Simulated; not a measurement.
# In: response to strain

In is deformed so: equal xx and yy strain of -2 %. What stress and forces result, by LAPW, PAW and all-electron datasets made for the crystal?

Computed with an electronic-structure code (DFT LDA, scalar-relativistic, unless a step's input says otherwise).

### Step 1. Starting point

It takes space group I4/mmm (No. 139, tetragonal). The conventional cell has a = 3.252 Å, b = 3.252 Å, c = 4.948 Å, α = 90.00°, β = 90.00°, γ = 90.00°. In (site symmetry 4/mmm) is surrounded by 12 In at 3.25 to 3.38 Å.

Structure file:

```cif
data_structure
_symmetry_space_group_name_H-M 'I4/mmm'
_symmetry_Int_Tables_number 139
_cell_length_a 3.2523
_cell_length_b 3.2523
_cell_length_c 4.9479
_cell_angle_alpha 90.000
_cell_angle_beta 90.000
_cell_angle_gamma 90.000
_cell_volume 52.34
loop_
_atom_site_label
_atom_site_type_symbol
_atom_site_symmetry_multiplicity
_atom_site_Wyckoff_symbol
_atom_site_fract_x
_atom_site_fract_y
_atom_site_fract_z
_atom_site_occupancy
In1 In 2 a 0.00000 0.00000 0.00000 1
```

The file gives the conventional cell by its symmetry; the runs use the cell typed in the input.

### Step 2. The deformed structure

Space group I4/mmm before, I4/mmm after.

### Step 3. All-electron LAPW

input.yaml reads:

```yaml
crystal:
  lattice:
    - [-1.593627, 1.593627, 2.47395]
    - [1.593627, -1.593627, 2.47395]
    - [1.593627, 1.593627, -2.47395]
  atoms:
    - { symbol: In, position: [0.0, 0.0, 0.0] }
kpoints:
  mp_grid: { grid: [14, 14, 14] }
  band_path:
    path:
      - [0.0, 0.0, 0.0]
      - [0.0, 0.0, 0.5]
      - [0.25, 0.25, 0.25]
      - [0.0, 0.5, 0.0]
      - [0.0, 0.0, 0.0]
      - [0.5, 0.5, -0.5]
      - [0.3537364856, 0.6462635144, -0.3537364856]
      - [-0.3537364856, 0.3537364856, 0.3537364856]
      - [0.0, 0.0, 0.0]
    npoints: 5
scf:
  occupations: { method: fermi_dirac, width: 0.05 }
hamiltonian:
  xc: lda
  pseudopotentials: { kind: all_electron, lapw: { basis_error: 0.0005 } }
output:
  forces: true
  stress: true
  eigenvalues: true
```

Command:

```console
> dft run input.yaml --threads 1 --pin off --max-ram 3072MiB --backend cpu --events-out ev --progress --plain --runs-dir out
```

Output, shortened:

```text
LAPW: plane waves up to 7.309 Å⁻¹, error target 5.0e-4 eV per atom; small_component_spin mean_spin; In in spheres of 1.594 Å, 21 of its electrons in bands, Dirac shells []
[...]
Pseudopotentials: kind: all_electron
Pseudopotential: In, LAPW, valence charge 21, Koelling and Harmon's equation, gaussian nucleus
Functional definition: SPW92
[...]
Crystal: 1 atoms, lattice volume = 25.132 Å³
Basis set: ecut = 203.52978776834183 eV, 169 PW (Γ), FFT grids on a1+a3, a2+a3, a3, exchange–correlation at level 2
Bands: 15, of which v1, the nominal top of the filled ones, is band 11 counted from 1 (10 counted from 0)
Symmetry: 16 space group operations
Space group: I4/mmm (ITA 139), of the structure as read, at distance tolerance 2.9e-5 Å
k-points: 244 of 2744
[...]
SCF iter   1: F=—  HF=-159905.496051 eV  |F-HF|=—  |Δ(HF+E_count)|=         —  Δρ=6.54e-3  dr2=7.52e-3  ethr=3.55e-5  ⟨swp⟩=3.6  Hψ=26488  notcnv=0
[...]
SCF iter   7: F=-159905.458388 eV  HF=-159905.458388 eV  |F-HF|=3.90e-9  |Δ(HF+E_count)|=   2.71e-8  Δρ=1.42e-5  dr2=7.34e-8  ethr=4.19e-9  ⟨swp⟩=2.0  Hψ=10395  notcnv=0
[...]
NSCF: frozen V_eff on 41 k-points
SCF converged after 7 iterations
Free energy (F): -159905.458388 eV
[...]
E sigma→0 (E₀):  -159905.456968 eV
Entropy (-TS):   -0.002840 eV (-2.840 meV/atom)
Fermi energy:    13.895436 eV
[...]
--- Forces (eV/Å), atoms counted from 1 ---
  atom   1  In    -0.00000000     0.00000000    -0.00000000
[...]
--- Stress (GPa, compression-positive) ---
       -0.987643      -0.000000      -0.000000
       -0.000000      -0.987643       0.000000
       -0.000000       0.000000      -1.126336
  P = ⅓ Tr σ = -1.0339 GPa (-10.339 kbar)
--- Band table (eV; the first three rows and the last of 244) ---
  k-point 0: bands = ["-101.1964", "-59.7920", "-59.7800", "-59.7800", "-0.7952", "-0.6412", "-0.6412", "-0.5776", "-0.4279", "4.0241", "24.6640", "24.6640", "24.8711", "25.6881", "28.2663"]
[...]
```

Run time: 18 s. Hardware: 1 thread of Arm Neoverse V2, shared host; peak memory 0.37 GiB.

In short: pressure -1.03 GPa; no gap.

### Step 4. Frozen-core PAW

input.yaml reads:

```yaml
crystal:
  lattice:
    - [-1.593627, 1.593627, 2.47395]
    - [1.593627, -1.593627, 2.47395]
    - [1.593627, 1.593627, -2.47395]
  atoms:
    - { symbol: In, position: [0.0, 0.0, 0.0] }
kpoints:
  mp_grid: { grid: [14, 14, 14] }
scf:
  occupations: { method: fermi_dirac, width: 0.05 }
hamiltonian:
  xc: lda
  pseudopotentials: { kind: paw }
output:
  forces: true
  stress: true
  eigenvalues: true
  efg: { contact_densities: true }
```

Command:

```console
> dft run input.yaml --threads 1 --pin off --max-ram 3072MiB --backend cpu --events-out ev --progress --plain --runs-dir out
```

Output, shortened:

```text
In: output.efg is read without spin–orbit coupling, which moves field gradients at and beside such atoms by some per cent and up to a factor of two; PAW files take it under magnetization.noncollinear and magnetization.spin_orbit
[...]
Pseudopotentials: kind: paw
Pseudopotential: In, paw, valence charge 13, recommended cutoff 420 eV (normal)
[... 1 set-up line as earlier in the session ...]
[...]
Crystal: 1 atoms, lattice volume = 25.132 Å³
Basis set: ecut = 420 eV, 493 PW (Γ)
Bands: 11, of which v1, the nominal top of the filled ones, is band 7 counted from 1 (6 counted from 0)
[... 2 set-up lines as earlier in the session ...]
k-points: 244 of 2744
[...]
SCF iter   1: F=—  HF=-5457.169487 eV  |F-HF|=—  |Δ(HF+E_count)|=         —  Δρ=7.47e-3  dr2=7.87e-3  ethr=1.77e-3  ⟨swp⟩=5.5  Hψ=16245  notcnv=0
[...]
SCF converged after 6 iterations
Free energy (F): -5457.165466 eV
[...]
E sigma→0 (E₀):  -5457.164046 eV
Entropy (-TS):   -0.002840 eV (-2.840 meV/atom)
Fermi energy:    10.472385 eV
[...]
--- Forces (eV/Å), atoms counted from 1 ---
  atom   1  In    -0.00000000    -0.00000000     0.00000000
[...]
--- Stress (GPa, compression-positive) ---
       -1.000880      -0.000000      -0.000000
       -0.000000      -1.000880       0.000000
       -0.000000       0.000000      -1.139718
  P = ⅓ Tr σ = -1.0472 GPa (-10.472 kbar)
--- PAW observables at the nuclei: V_zz in 10²¹ V/m², potentials from the cell's mean, atoms counted from 1 ---
  atom   1  In V_zz =    +3.252138   η = 0.0000   by run symmetry: allowed
            electrostatic potential = -7940.670942 V   contact ρ = 1128537.271073 e/Å³
--- Band table (eV; the first three rows and the last of 244) ---
  k-point 0: bands = ["-4.2246", "-4.0715", "-4.0715", "-4.0083", "-3.8578", "0.6020", "21.2421", "21.2421", "21.4483", "22.2727", "24.8420"]
[...]
```

It took 4.8 s on 1 thread of Arm Neoverse V2, shared host; peak memory 0.37 GiB.

This run gives: pressure -1.05 GPa; no gap; Vzz In 3.25 (η = 0.00) (10²¹ V/m²).

### Step 5. Datasets made for this crystal

input.yaml, as its differences from that of step 4:

```diff
@@ -13,3 +13,3 @@
   xc: lda
-  pseudopotentials: { kind: paw }
+  pseudopotentials: { kind: all_electron, datasets: crystal }
 output:
```

Command:

```console
> dft run input.yaml --threads 1 --pin off --max-ram 3072MiB --backend cpu --events-out ev --progress --plain --runs-dir out
```

Output, shortened:

```text
[...]
In: output.efg is read without spin–orbit coupling, which moves field gradients at and beside such atoms by some per cent and up to a factor of two; PAW files take it under magnetization.noncollinear and magnetization.spin_orbit
[...]
[... 1 set-up line as earlier in the session ...]
Pseudopotential: In, paw, valence charge 13, recommended cutoff 260 eV (normal), Koelling and Harmon's equation, gaussian nucleus
[... 1 set-up line as earlier in the session ...]
[...]
Crystal: 1 atoms, lattice volume = 25.132 Å³
Basis set: ecut = 260 eV, 255 PW (Γ)
Bands: 11, of which v1, the nominal top of the filled ones, is band 7 counted from 1 (6 counted from 0)
[... 2 set-up lines as earlier in the session ...]
k-points: 244 of 2744
[...]
In the spheres:  the bands' charges fall short by 2.1e-6 e at most (sound up to 1e-3)
Fermi energy:    13.895383 eV
[...]
  The terms above E_closure are by the made datasets' own strengths, without shells solved beside the bands.
--- Forces (eV/Å), atoms counted from 1 ---
  atom   1  In     0.00000000    -0.00000000    -0.00000000
[...]
--- Stress (GPa, compression-positive) ---
       -0.988074      -0.000000      -0.000000
       -0.000000      -0.988074       0.000000
       -0.000000       0.000000      -1.127020
  P = ⅓ Tr σ = -1.0344 GPa (-10.344 kbar)
--- PAW observables at the nuclei: V_zz in 10²¹ V/m², potentials from the cell's mean, atoms counted from 1 ---
  atom   1  In V_zz =    +3.259217   η = 0.0000   by run symmetry: allowed
            electrostatic potential = -7936.698589 V   contact ρ = 1128451.903685 e/Å³
--- Band table (eV; the first three rows and the last of 244) ---
  k-point 0: bands = ["-0.7956", "-0.6412", "-0.6412", "-0.5775", "-0.4282", "4.0241", "24.6639", "24.6639", "24.8712"]
[...]
```

It took 10 s on 1 thread of Arm Neoverse V2, shared host; peak memory 0.39 GiB.

Result: pressure -1.03 GPa; no gap; Vzz In 3.26 (η = 0.00) (10²¹ V/m²).

### Step 6. Stress and forces compared

Stress (GPa, compression positive):

```csv
method,xx,yy,zz,yz,xz,xy
LAPW,-0.99,-0.99,-1.13,0.00,0.00,0.00
PAW,-1.00,-1.00,-1.14,0.00,0.00,0.00
crystal datasets,-0.99,-0.99,-1.13,0.00,0.00,0.00
```

```
          method  pressure (GPa)  Vzz In (10²¹ V/m²)  SCF cycles, all passes
            LAPW           -1.03                   –                       7
             PAW           -1.05                3.25                       6
crystal datasets           -1.03                3.26                       7
```

### Step 7. Results

| quantity | value |
| --- | --- |
| pressure | LAPW -1.03, PAW -1.05, crystal datasets -1.03 GPa |
| largest shear or deviatoric stress (LAPW) | 0.09 GPa |

In words: The largest part of the stress beyond the pressure is 0.09 GPa in size, in the zz component. No run of the undeformed cell stands beside it, so the pressure holds what the given cell had before the change. PAW: stress within 0.01 GPa of LAPW. Crystal datasets: stress within 0.01 GPa of LAPW.
